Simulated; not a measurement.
# GaH₂ (doublet): wave-function methods side by side at distance Ga1–H2 = 5.308 Å, aug-cc-pVDZ, part 2 of 2

Gaussian basis; aug-cc-pVDZ, core rule «outside noble gas», up to 14 orbitals frozen. Earlier steps stand in the parts before.

## (9) CASSCF and MRCISD+Q, 3 electrons in 3 orbitals

The input, in.yaml:

```yaml
crystal:
  periodic: [false, false, false]
  atoms:
    - {symbol: Ga, position_ang: [0.000000, -0.048141, 0.045304]}
    - {symbol: H, position_ang: [0.000000, 2.587183, -4.562290]}
    - {symbol: H, position_ang: [0.000000, 0.742933, 1.428416]}
basis:
  gaussian: {orbitals: aug-cc-pVDZ}
magnetization: {spin_polarized: false, initial_magnetization: 1}
correlation: {method: fic_mrcisd_q, electrons: outside_noble_gas, active_space: {window: {electrons: 3, orbitals: 3}}}
```

Command:

```sh
> dft run in.yaml --threads 1 --pin off --events-out ev --progress --plain --max-ram 2393MiB
```

Output (excerpt; [...] marks lines left out):

```text
Functional definition: HF
  name "HF"
  cite "Fock, Z. Phys. 61, 126 (1930) doi:10.1007/BF01340294"
  parent pbe
[...]
576 factors; integrals over basis functions are off by at most 5.3e-4 eV
[...]
mean field -52361.92501745 eV, -1924.2652522037 hartree, gradient 1.4e-6 eV, S^2 0.750000; 4 other end points of the search recorded, 0 dependent functions left out
reference -52361.92501745 eV, -1924.2652522037 hartree; 17, 16 occupied and 37, 38 virtual orbitals, 576 factors
state -52362.34120844 eV, -1924.2805469406 hartree
contracted CI cycle   1: correlation 0.00000000 eV, 0.0000000000 hartree, residual 8.00e0 eV
contracted CI cycle   2: correlation -1.42267684 eV, -0.0522824096 hartree, residual 1.71e0 eV
contracted CI cycle   3: correlation -1.50907440 eV, -0.0554574614 hartree, residual 6.18e-1 eV
contracted CI cycle   4: correlation -1.52271134 eV, -0.0559586098 hartree, residual 2.70e-1 eV
[...]
contracted CI cycle   5: correlation -1.58930706 eV, -0.0584059571 hartree, residual 1.59e-1 eV
contracted CI cycle   6: correlation -1.59006190 eV, -0.0584336969 hartree, residual 7.02e-2 eV
contracted CI cycle   7: correlation -1.59020444 eV, -0.0584389353 hartree, residual 3.07e-2 eV
contracted CI cycle   8: correlation -1.59022781 eV, -0.0584397943 hartree, residual 1.15e-2 eV
contracted CI cycle   9: correlation -1.59023144 eV, -0.0584399275 hartree, residual 4.40e-3 eV
contracted CI cycle  10: correlation -1.59023192 eV, -0.0584399453 hartree, residual 1.43e-3 eV
contracted CI cycle  11: correlation -1.59023197 eV, -0.0584399469 hartree, residual 4.45e-4 eV
state -52362.29433070 eV, -1924.2788242153 hartree; corrected -52363.99175304 eV, -1924.3412033357 hartree
state -52362.29433070 eV, -1924.2788242153 hartree; corrected -52363.99175304 eV, -1924.3412033357 hartree
WARN: the results are in doubt because another end's mean lies 0.047 eV lower, and its corrected mean 0.043 eV higher
Total energy: -52363.99175304 eV, -1924.3412033357 hartree
In doubt: another end's mean lies 0.047 eV lower, and its corrected mean 0.043 eV higher
```

Wall time 4.2 s (1 thread of AMD EPYC 9R45, shared host).

From the report: 9 determinants; active occupations 1.98, 1.00, 0.02. Mind the lines of doubt at the end of the log.

## (10) CASSCF and NEVPT2, 3 electrons in 3 orbitals

Edit in.yaml of step 9 so:

```diff
@@ -9,2 +9,2 @@
 magnetization: {spin_polarized: false, initial_magnetization: 1}
-correlation: {method: fic_mrcisd_q, electrons: outside_noble_gas, active_space: {window: {electrons: 3, orbitals: 3}}}
+correlation: {method: sc_nevpt2, electrons: outside_noble_gas, active_space: {window: {electrons: 3, orbitals: 3}}}
```

The command is unchanged.

Output (excerpt; [...] marks lines left out):

```text
Functional definition: HF
  name "HF"
  cite "Fock, Z. Phys. 61, 126 (1930) doi:10.1007/BF01340294"
  parent pbe
[...]
576 factors; integrals over basis functions are off by at most 5.3e-4 eV
[...]
mean field -52361.92501745 eV, -1924.2652522037 hartree, gradient 1.4e-6 eV, S^2 0.750000; 4 other end points of the search recorded, 0 dependent functions left out
reference -52361.92501745 eV, -1924.2652522037 hartree; 17, 16 occupied and 37, 38 virtual orbitals, 576 factors
state -52362.34120844 eV, -1924.2805469406 hartree
state -52362.34120844 eV, -1924.2805469406 hartree; corrected -52363.38309899 eV, -1924.3188357122 hartree
state -52362.29433070 eV, -1924.2788242153 hartree
state -52362.29433070 eV, -1924.2788242153 hartree; corrected -52363.35597754 eV, -1924.3178390170 hartree
state -52362.34120844 eV, -1924.2805469406 hartree; corrected -52363.38309899 eV, -1924.3188357122 hartree
[...]
Total energy: -52363.38309899 eV, -1924.3188357122 hartree
```

It took 3.9 s on 1 thread of AMD EPYC 9R45, shared host.

From the report: 9 determinants; active occupations 1.93, 1.00, 0.07.

## (11) CASSCF and MRCISD+Q, 5 electrons in 6 orbitals

Edit in.yaml of step 10 so:

```diff
@@ -9,2 +9,2 @@
 magnetization: {spin_polarized: false, initial_magnetization: 1}
-correlation: {method: sc_nevpt2, electrons: outside_noble_gas, active_space: {window: {electrons: 3, orbitals: 3}}}
+correlation: {method: fic_mrcisd_q, electrons: outside_noble_gas, active_space: {window: {electrons: 5, orbitals: 6}, shells: [{species: Ga, l: s, shell: 4}, {species: Ga, l: p, shell: 4}, {species: H, l: s, shell: 1}]}}
```

Launched as before.

Output (excerpt; [...] marks lines left out):

```text
Functional definition: HF
  name "HF"
  cite "Fock, Z. Phys. 61, 126 (1930) doi:10.1007/BF01340294"
  parent pbe
[...]
939 factors; integrals over basis functions are off by at most 2.6e-7 eV
[...]
mean field -52361.92505746 eV, -1924.2652536741 hartree, gradient 1.2e-6 eV, S^2 0.750000; 4 other end points of the search recorded, 0 dependent functions left out
reference -52361.92505746 eV, -1924.2652536741 hartree; 17, 16 occupied and 37, 38 virtual orbitals, 939 factors
state -52363.05433955 eV, -1924.3067540254 hartree
contracted CI cycle   1: correlation 0.00000000 eV, 0.0000000000 hartree, residual 6.33e0 eV
contracted CI cycle   2: correlation -0.80975772 eV, -0.0297580474 hartree, residual 1.48e0 eV
contracted CI cycle   3: correlation -0.85555884 eV, -0.0314412076 hartree, residual 4.40e-1 eV
contracted CI cycle   4: correlation -0.85915662 eV, -0.0315734233 hartree, residual 1.30e-1 eV
contracted CI cycle   5: correlation -0.85950687 eV, -0.0315862948 hartree, residual 4.01e-2 eV
contracted CI cycle   6: correlation -0.85954134 eV, -0.0315875615 hartree, residual 1.31e-2 eV
contracted CI cycle   7: correlation -0.85954477 eV, -0.0315876878 hartree, residual 4.34e-3 eV
contracted CI cycle   8: correlation -0.85954515 eV, -0.0315877016 hartree, residual 1.34e-3 eV
contracted CI cycle   9: correlation -0.85954519 eV, -0.0315877030 hartree, residual 3.86e-4 eV
state -52363.05433955 eV, -1924.3067540254 hartree; corrected -52363.93489874 eV, -1924.3391139787 hartree
Total energy: -52363.93489874 eV, -1924.3391139787 hartree
Checks for a lower state left out: starts, orbital_swaps
```

Wall time 2.3 s (1 thread of AMD EPYC 9R45, shared host).

From the report: 150 determinants; active occupations 1.98, 1.89, 1.00, 0.05, 0.05, 0.02.

## (12) CASSCF and NEVPT2, 5 electrons in 6 orbitals

The input, in.yaml:

```yaml
crystal:
  periodic: [false, false, false]
  atoms:
    - {symbol: Ga, position_ang: [0.000000, -0.048141, 0.045304]}
    - {symbol: H, position_ang: [0.000000, 2.587183, -4.562290]}
    - {symbol: H, position_ang: [0.000000, 0.742933, 1.428416]}
basis:
  gaussian: {orbitals: aug-cc-pVDZ}
magnetization: {spin_polarized: false, initial_magnetization: 1}
correlation: {method: sc_nevpt2, electrons: outside_noble_gas, active_space: {window: {electrons: 5, orbitals: 6}, shells: [{species: Ga, l: s, shell: 4}, {species: Ga, l: p, shell: 4}, {species: H, l: s, shell: 1}]}}
```

The command is unchanged.

Output:

```text
Functional definition: HF
  name "HF"
  cite "Fock, Z. Phys. 61, 126 (1930) doi:10.1007/BF01340294"
  parent pbe
  exchange = exact_x
  correlation = 0
939 factors; integrals over basis functions are off by at most 2.6e-7 eV
mean field evaluation 1: about -52357.2051 eV, gradient 9.6e0 eV
mean field evaluation 2: about -52357.2055 eV, gradient 9.6e0 eV
mean field evaluation 4: about -52361.5120 eV, gradient 5.4e0 eV
mean field evaluation 8: about -52361.9244 eV, gradient 1.9e-1 eV
mean field evaluation 16: about -52354.9838 eV, gradient 3.5e0 eV
mean field evaluation 32: about -52359.2581 eV, gradient 1.0e1 eV
mean field -52361.92505746 eV, -1924.2652536741 hartree, gradient 1.2e-6 eV, S^2 0.750000; 4 other end points of the search recorded, 0 dependent functions left out
reference -52361.92505746 eV, -1924.2652536741 hartree; 17, 16 occupied and 37, 38 virtual orbitals, 939 factors
state -52363.05433955 eV, -1924.3067540254 hartree
state -52363.05433955 eV, -1924.3067540254 hartree; corrected -52363.60883864 eV, -1924.3271314912 hartree
Total energy: -52363.60883864 eV, -1924.3271314912 hartree
Checks for a lower state left out: starts, orbital_swaps
```

It took 1.8 s on 1 thread of AMD EPYC 9R45, shared host.

From the report: 150 determinants; active occupations 1.98, 1.89, 1.00, 0.05, 0.05, 0.02.

## (13) Full CI

The input, in.yaml:

```yaml
crystal:
  periodic: [false, false, false]
  atoms:
    - {symbol: Ga, position_ang: [0.000000, -0.048141, 0.045304]}
    - {symbol: H, position_ang: [0.000000, 2.587183, -4.562290]}
    - {symbol: H, position_ang: [0.000000, 0.742933, 1.428416]}
basis:
  gaussian: {orbitals: aug-cc-pVDZ}
magnetization: {spin_polarized: false, initial_magnetization: 1}
correlation: {method: fci, electrons: outside_noble_gas}
```

The command is unchanged.

Output (excerpt; [...] marks lines left out):

```text
Functional definition: HF
  name "HF"
  cite "Fock, Z. Phys. 61, 126 (1930) doi:10.1007/BF01340294"
  parent pbe
[...]
939 factors; integrals over basis functions are off by at most 2.6e-7 eV
[...]
mean field -52361.92505746 eV, -1924.2652536741 hartree, gradient 1.2e-6 eV, S^2 0.750000; 4 other end points of the search recorded, 0 dependent functions left out
[...]
14 core orbitals not correlated: weight in the atoms' cores, before any rotation towards them, 0.999 or more for the frozen orbitals, at most 0.001 for the correlated occupied ones
reference -52361.92505746 eV, -1924.2652536741 hartree; 3, 2 occupied and 37, 38 virtual orbitals, 939 factors
state -52363.93390424 eV, -1924.3390774318 hartree
Total energy: -52363.93390424 eV, -1924.3390774318 hartree
```

It took 30 s on 1 thread of AMD EPYC 9R45, shared host; peak memory 0.53 GiB.

From the report: 3,897,078 determinants, symmetry A'.

## (14) Natural occupations

Natural occupations of the FCI state about the gap (report; correlated orbitals 1 to 10): 1.953, 1.888, 1.000, 0.046, 0.046, 0.027, 0.009, 0.008, 0.008, 0.005. The count of effectively unpaired electrons, Σ n²(2 − n)², is 1.07; a single determinant of this spin has 1.

## (15) All levels against the top one

The yardstick is full CI for this spin, exact in this basis with these frozen cores. Rows without a time come out of other runs: HF, MP2 and CCSD of CCSD(T), CCSDT of CCSDT(Q), CASSCF and MRCISD of the multireference runs.

Differences are taken before rounding.

```csv
method,energy from the lowest RHF (meV),from FCI (meV),time
RHF,0.0,+2008.9,
UHF,0.0,+2008.9,
RMP2,-1416.2,+592.7,
UMP2,-1415.9,+593.0,
CISD,-1920.2,+88.7,1.1 s
RCCSD,-1973.1,+35.8,
UCCSD,-1973.1,+35.8,
RCCSD(T),-1999.4,+9.5,2.6 s
UCCSD(T),-1999.4,+9.5,5.5 s
BCCD(T),-1999.3,+9.5,2.9 s
RCCSDT,-2007.8,+1.1,
UCCSDT,-2007.8,+1.1,
RCCSDT(Q),-2008.6,+0.3,7.5 s
UCCSDT(Q),-2008.6,+0.3,11 s
CASSCF pair,-416.2,+1592.7,
NEVPT2 pair,-1458.1,+550.8,3.9 s
CASSCF valence,-1129.3,+879.6,
NEVPT2 valence,-1683.8,+325.1,1.8 s
MRCISD valence,-1988.9,+20.0,
MRCISD+Q valence,-2009.9,-1.0,2.3 s
FCI,-2008.9,0,30 s
```

Among the levels timed on like hardware and quicker than the yardstick, those that no quicker one beats, quickest first: CISD (1.1 s, +88.7 meV); MRCISD+Q valence (2.3 s, -1.0 meV); RCCSDT(Q) (7.5 s, +0.3 meV).

Not comparable, so not listed: CASSCF and MRCISD+Q, 3 electrons in 3 orbitals (they don't share determinant, frozen orbitals or solution with the rows shown, or repeat one).

## (16) Results

The summary covers parts 1 to 2.

| quantity | value |
| --- | --- |
| FCI below the RHF energy | -2.0089 eV |
| RMP2 from FCI | +592.7 meV |
| UMP2 from FCI | +593.0 meV |
| RCCSD from FCI | +35.8 meV |
| RCCSD(T) from FCI | +9.5 meV |
| UCCSD(T) from FCI | +9.5 meV |
| RCCSDT(Q) from FCI | +0.3 meV |
| UCCSDT(Q) from FCI | +0.3 meV |
| NEVPT2 pair from FCI | +550.8 meV |
| NEVPT2 valence from FCI | +325.1 meV |
| MRCISD+Q valence from FCI | -1.0 meV |
| levels within 1 kcal/mol (43 meV) | RCCSD, UCCSD, RCCSD(T), UCCSD(T), BCCD(T), RCCSDT, UCCSDT, RCCSDT(Q), UCCSDT(Q), MRCISD valence, MRCISD+Q valence |
| T1 diagnostic | 0.010 |
| effectively unpaired electrons | 1.07 |

RCCSD(T) misses by +9.5 meV, 0.5 % of the correlation energy. One determinant dominates. Of the multireference levels listed MRCISD+Q valence comes nearest in total energy (-1.0 meV), which doesn't show that its space is the better one. These misses are within one basis, not against nature; the frozen cores of restricted and unrestricted runs differ, which can shift their rows.

For cost: RCCSDT(Q) gets within 0.3 meV in 7.5 s, where FCI took 30 s; the quickest level in the cost chart, CISD, takes 1.1 s and misses by 88.7 meV.
